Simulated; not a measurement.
# The cluster C17H28O (triplet): single points with varied inputs

Aim: run the cluster C17H28O (triplet) under a spread of inputs, and see what each costs and gives.

Computed with an electronic-structure code, Gaussian basis. Level: the settings change from run to run.

### Step 1. The geometry

The structure was relaxed beforehand with PBE-D4/def2-SVP.

46 atoms, charge 0, spin multiplicity 3.

Atoms are counted from 1 here; the program's logs count them from 0.

Bond lengths: C1–C11 1.541 Å, C1–C12 1.536 Å, C1–H19 1.111 Å, C1–H20 1.110 Å, C2–C11 1.542 Å, C2–C14 1.540 Å, C2–H21 1.112 Å, C2–H22 1.112 Å, C3–C11 1.541 Å, C3–C15 1.536 Å, C3–H23 1.110 Å, C3–H24 1.111 Å, O4–C12 1.438 Å, O4–C15 1.438 Å, C5–C14 1.548 Å, C5–C15 1.543 Å, C5–C16 1.541 Å, C5–H26 1.112 Å and more. Angles: C11–C1–C12 108.5°, C11–C1–H19 111.0°, C11–C1–H20 110.6°, C12–C1–H19 109.9°, C12–C1–H20 109.4°, H19–C1–H20 107.5°, C11–C2–C14 110.1°, C11–C2–H21 110.1°, C11–C2–H22 110.1°, C14–C2–H21 109.9°, C14–C2–H22 109.9°, H21–C2–H22 106.9°, C11–C3–C15 108.5°, C11–C3–H23 110.6°, C11–C3–H24 111.0°, C15–C3–H23 109.3°, C15–C3–H24 109.9°, H23–C3–H24 107.5° and more.

As a file:

```xyz
46
C17H28O
C    -2.21699   -0.35315   -1.66649
C    -0.50763   -0.51451   -3.50477
C    -0.45730   -2.11330   -1.56445
O    -0.40748   -0.21378   -0.04799
C     1.33272   -0.33194   -1.76735
C    -0.64299   -0.67452    3.91300
C     1.68569   -0.61522    2.76997
C    -0.42518    1.42457   -1.87095
C     1.61404    1.79165   -0.42431
C    -0.65231    1.62677    2.75381
C    -1.37330   -1.32178   -2.51726
C    -1.26417    0.57237   -0.89472
C    -1.40523    0.37885    3.06136
C     0.41185    0.45043   -2.73420
C     0.42394   -1.11615   -0.79713
C     2.30136    0.61624   -1.03337
C     0.46528   -1.44257    3.17956
C     0.47962    2.43914   -1.14480
H    -2.89548    0.25063   -2.30584
H    -2.84903   -0.91433   -0.94699
H    -1.15719    0.05841   -4.20152
H     0.10407   -1.20321   -4.12702
H    -1.06043   -2.70226   -0.84227
H     0.18056   -2.82760   -2.12717
H     1.42297    0.14789    2.01118
H     1.92677   -1.07383   -2.34511
H    -1.38864   -1.40900    4.28954
H    -0.22043   -0.17902    4.81676
H     2.48015   -1.26040    2.33877
H     2.12577   -0.08625    3.64163
H    -1.13284    1.97998   -2.52497
H     2.07443    2.30294    0.43541
H    -0.18221    1.78132    1.77128
H    -0.42531    2.34942    3.55563
H    -2.03633   -2.01680   -3.07451
H    -1.82499    1.22930   -0.19679
H    -1.72303   -0.11022    2.11656
H    -2.33284    0.63734    3.62507
H     1.03493    1.03194   -3.44975
H     1.03870   -1.63599   -0.03307
H     2.87893    0.05615   -0.26624
H     3.06370    0.95713   -1.78444
H     0.02661   -1.92311    2.27665
H     0.79646   -2.27761    3.83635
H    -0.12463    3.06550   -0.45262
H     0.86700    3.15238   -1.92133
```

### Step 2. B3LYP/cc-pVDZ

Set apart from the defaults: a point charge of 2.00 e beside it, high accuracy.

File in.yaml:

```yaml
crystal:
  periodic: [false, false, false]
  atoms:
    - {symbol: C, position_ang: [-2.216988, -0.353147, -1.666491]}
    - {symbol: C, position_ang: [-0.507627, -0.514507, -3.504773]}
    - {symbol: C, position_ang: [-0.457301, -2.113305, -1.564450]}
    - {symbol: O, position_ang: [-0.407478, -0.213781, -0.047991]}
    - {symbol: C, position_ang: [1.332723, -0.331944, -1.767349]}
    - {symbol: C, position_ang: [-0.642994, -0.674519, 3.913002]}
    - {symbol: C, position_ang: [1.685691, -0.615222, 2.769971]}
    - {symbol: C, position_ang: [-0.425183, 1.424574, -1.870949]}
    - {symbol: C, position_ang: [1.614043, 1.791647, -0.424315]}
    - {symbol: C, position_ang: [-0.652314, 1.626767, 2.753813]}
    - {symbol: C, position_ang: [-1.373303, -1.321779, -2.517256]}
    - {symbol: C, position_ang: [-1.264166, 0.572370, -0.894715]}
    - {symbol: C, position_ang: [-1.405234, 0.378853, 3.061363]}
    - {symbol: C, position_ang: [0.411850, 0.450430, -2.734195]}
    - {symbol: C, position_ang: [0.423941, -1.116148, -0.797130]}
    - {symbol: C, position_ang: [2.301361, 0.616243, -1.033369]}
    - {symbol: C, position_ang: [0.465276, -1.442575, 3.179558]}
    - {symbol: C, position_ang: [0.479615, 2.439144, -1.144797]}
    - {symbol: H, position_ang: [-2.895478, 0.250630, -2.305841]}
    - {symbol: H, position_ang: [-2.849027, -0.914327, -0.946992]}
    - {symbol: H, position_ang: [-1.157186, 0.058413, -4.201518]}
    - {symbol: H, position_ang: [0.104073, -1.203212, -4.127021]}
    - {symbol: H, position_ang: [-1.060427, -2.702262, -0.842275]}
    - {symbol: H, position_ang: [0.180558, -2.827596, -2.127166]}
    - {symbol: H, position_ang: [1.422973, 0.147888, 2.011176]}
    - {symbol: H, position_ang: [1.926766, -1.073832, -2.345105]}
    - {symbol: H, position_ang: [-1.388642, -1.409003, 4.289538]}
    - {symbol: H, position_ang: [-0.220434, -0.179018, 4.816756]}
    - {symbol: H, position_ang: [2.480147, -1.260400, 2.338767]}
    - {symbol: H, position_ang: [2.125767, -0.086245, 3.641630]}
    - {symbol: H, position_ang: [-1.132841, 1.979981, -2.524970]}
    - {symbol: H, position_ang: [2.074431, 2.302936, 0.435407]}
    - {symbol: H, position_ang: [-0.182205, 1.781320, 1.771284]}
    - {symbol: H, position_ang: [-0.425306, 2.349416, 3.555627]}
    - {symbol: H, position_ang: [-2.036328, -2.016800, -3.074515]}
    - {symbol: H, position_ang: [-1.824989, 1.229295, -0.196787]}
    - {symbol: H, position_ang: [-1.723025, -0.110217, 2.116556]}
    - {symbol: H, position_ang: [-2.332844, 0.637342, 3.625065]}
    - {symbol: H, position_ang: [1.034928, 1.031941, -3.449747]}
    - {symbol: H, position_ang: [1.038697, -1.635988, -0.033067]}
    - {symbol: H, position_ang: [2.878934, 0.056152, -0.266240]}
    - {symbol: H, position_ang: [3.063696, 0.957132, -1.784441]}
    - {symbol: H, position_ang: [0.026611, -1.923109, 2.276654]}
    - {symbol: H, position_ang: [0.796464, -2.277609, 3.836349]}
    - {symbol: H, position_ang: [-0.124628, 3.065496, -0.452624]}
    - {symbol: H, position_ang: [0.866998, 3.152375, -1.921326]}
basis:
  gaussian: {orbitals: cc-pVDZ, point_charges: [{charge: 2.00, position_ang: [6.182, 0.306, -0.040]}]}
magnetization: {spin_polarized: true, initial_magnetization: 2}
hamiltonian: {xc: {name: B3LYP}}
accuracy: high
```

Started as:

```console
> dft run in.yaml --threads 2 --pin off --events-out ev --progress --plain --max-ram 22528MiB --backend cuda --devices 0, --max-vram 18GiB
```

The log of the run:

```text
Functional definition: B3LYP
  name "B3LYP"
  cite "Stephens, Devlin, Chabalowski & Frisch, J. Phys. Chem. 98, 11623 (1994) doi:10.1021/j100096a001"
  cite "Becke, Phys. Rev. A 38, 3098 (1988) doi:10.1103/PhysRevA.38.3098"
  cite "Lee, Yang & Parr, Phys. Rev. B 37, 785 (1988) doi:10.1103/PhysRevB.37.785"
  cite "Vosko, Wilk & Nusair, Can. J. Phys. 58, 1200 (1980) doi:10.1139/p80-159"
  parameter a0 = 0.2
  parameter ax = 0.72
  parameter ac = 0.81
  exchange = (1 - a0 - ax)*slater_x + ax*b88_x + a0*exact_x
  correlation = (1 - ac)*vwn_rpa_c + ac*lyp_c
10105 factors; integrals over basis functions are off by at most 9.2e-8 eV
mean field evaluation 1: about -20105.2816 eV, gradient 7.1e1 eV
mean field evaluation 2: about -20082.6362 eV, gradient 9.9e1 eV
mean field evaluation 4: about -20131.1870 eV, gradient 5.0e0 eV
mean field evaluation 8: about -20132.1578 eV, gradient 6.4e-1 eV
mean field evaluation 16: about -20132.1596 eV, gradient 1.6e-3 eV
mean field evaluation 32: about -20132.1596 eV, gradient 3.8e-8 eV
mean field -20132.15958330 eV, -739.8432186183 hartree, gradient 3.8e-8 eV, S^2 2.008408; 0 other end points of the search recorded, 0 dependent functions left out
reference -20132.15966319 eV, -739.8432215544 hartree; 70, 68 occupied and 322, 324 virtual orbitals, 10105 factors
Total energy: -20132.15966319 eV, -739.8432215544 hartree
```

It took 20 s on 1 × H100 (card shared with other runs) with 2 threads of AMD EPYC 7R13, shared host; peak host memory 2.7 GiB.

⟨S²⟩ 2.008.

### Step 3. HF/6-31G*

Set apart from the defaults: multiplicity 5, relativity set to none, the search for lower states set to off.

in.yaml, as its differences from that of step 2:

```diff
@@ -50,5 +50,6 @@
 basis:
-  gaussian: {orbitals: cc-pVDZ, point_charges: [{charge: 2.00, position_ang: [6.182, 0.306, -0.040]}]}
-magnetization: {spin_polarized: true, initial_magnetization: 2}
-hamiltonian: {xc: {name: B3LYP}}
-accuracy: high
+  gaussian: {orbitals: "6-31G*"}
+magnetization: {spin_polarized: true, initial_magnetization: 4}
+hamiltonian: {xc: {name: HF}, pseudopotentials: {relativity: none}}
+scf: {lower_state_search: off}
+output: {forces: true}
```

The command is unchanged.

The log of the run, shortened:

```text
Functional definition: HF
  name "HF"
  cite "Fock, Z. Phys. 61, 126 (1930) doi:10.1007/BF01340294"
  parent pbe
[...]
3486 factors; integrals over basis functions are off by at most 5.6e-4 eV
[...]
mean field -19987.39001067 eV, -734.5230349525 hartree, gradient 5.7e-6 eV, S^2 6.042015; 0 other end points of the search recorded, 0 dependent functions left out
[...]
reference -19987.39001067 eV, -734.5230349525 hartree; 71, 67 occupied and 255, 259 virtual orbitals, 3486 factors
Total energy: -19987.39001067 eV, -734.5230349525 hartree
Atom 0 at    -2.216988    -0.353147    -1.666491 Å, force     0.133694    -0.488887     0.514044 eV/Å
Atom 1 at    -0.507627    -0.514507    -3.504773 Å, force    -0.015254    -0.056230    -0.669804 eV/Å
Atom 2 at    -0.457301    -2.113305    -1.564450 Å, force    -0.525127     0.137294     0.454857 eV/Å
[...]
Atom 38 at     1.034928     1.031941    -3.449747 Å, force    -0.373939    -0.358332     0.246322 eV/Å
Atom 39 at     1.038697    -1.635988    -0.033067 Å, force    -0.757864     0.608957    -0.478355 eV/Å
Atom 40 at     2.878934     0.056152    -0.266240 Å, force    -0.479640     0.431677    -0.584038 eV/Å
Atom 41 at     3.063696     0.957132    -1.784441 Å, force    -0.640735    -0.217568     0.622302 eV/Å
Atom 42 at     0.026611    -1.923109     2.276654 Å, force     0.372881     0.380289     0.676565 eV/Å
Atom 43 at     0.796464    -2.277609     3.836349 Å, force    -0.201893     0.639083    -0.481137 eV/Å
Atom 44 at    -0.124628     3.065496    -0.452624 Å, force     0.460650    -0.517345    -0.515100 eV/Å
Atom 45 at     0.866998     3.152375    -1.921326 Å, force    -0.256335    -0.599993     0.647477 eV/Å
Dipole moment:     0.042227    -0.004062    -0.159166 e Å
Checks for a lower state left out: stability, starts, cluster_reference, orbital_swaps, neighbouring_geometries, increment
```

Run time: 3.3 s. Hardware: 1 × H100 (card shared with other runs) with 2 threads of AMD EPYC 7R13, shared host; peak host memory 1.2 GiB.

Largest force 6.542 eV/Å, dipole 0.79 D, ⟨S²⟩ 6.042.

[end of part 1 of 2]
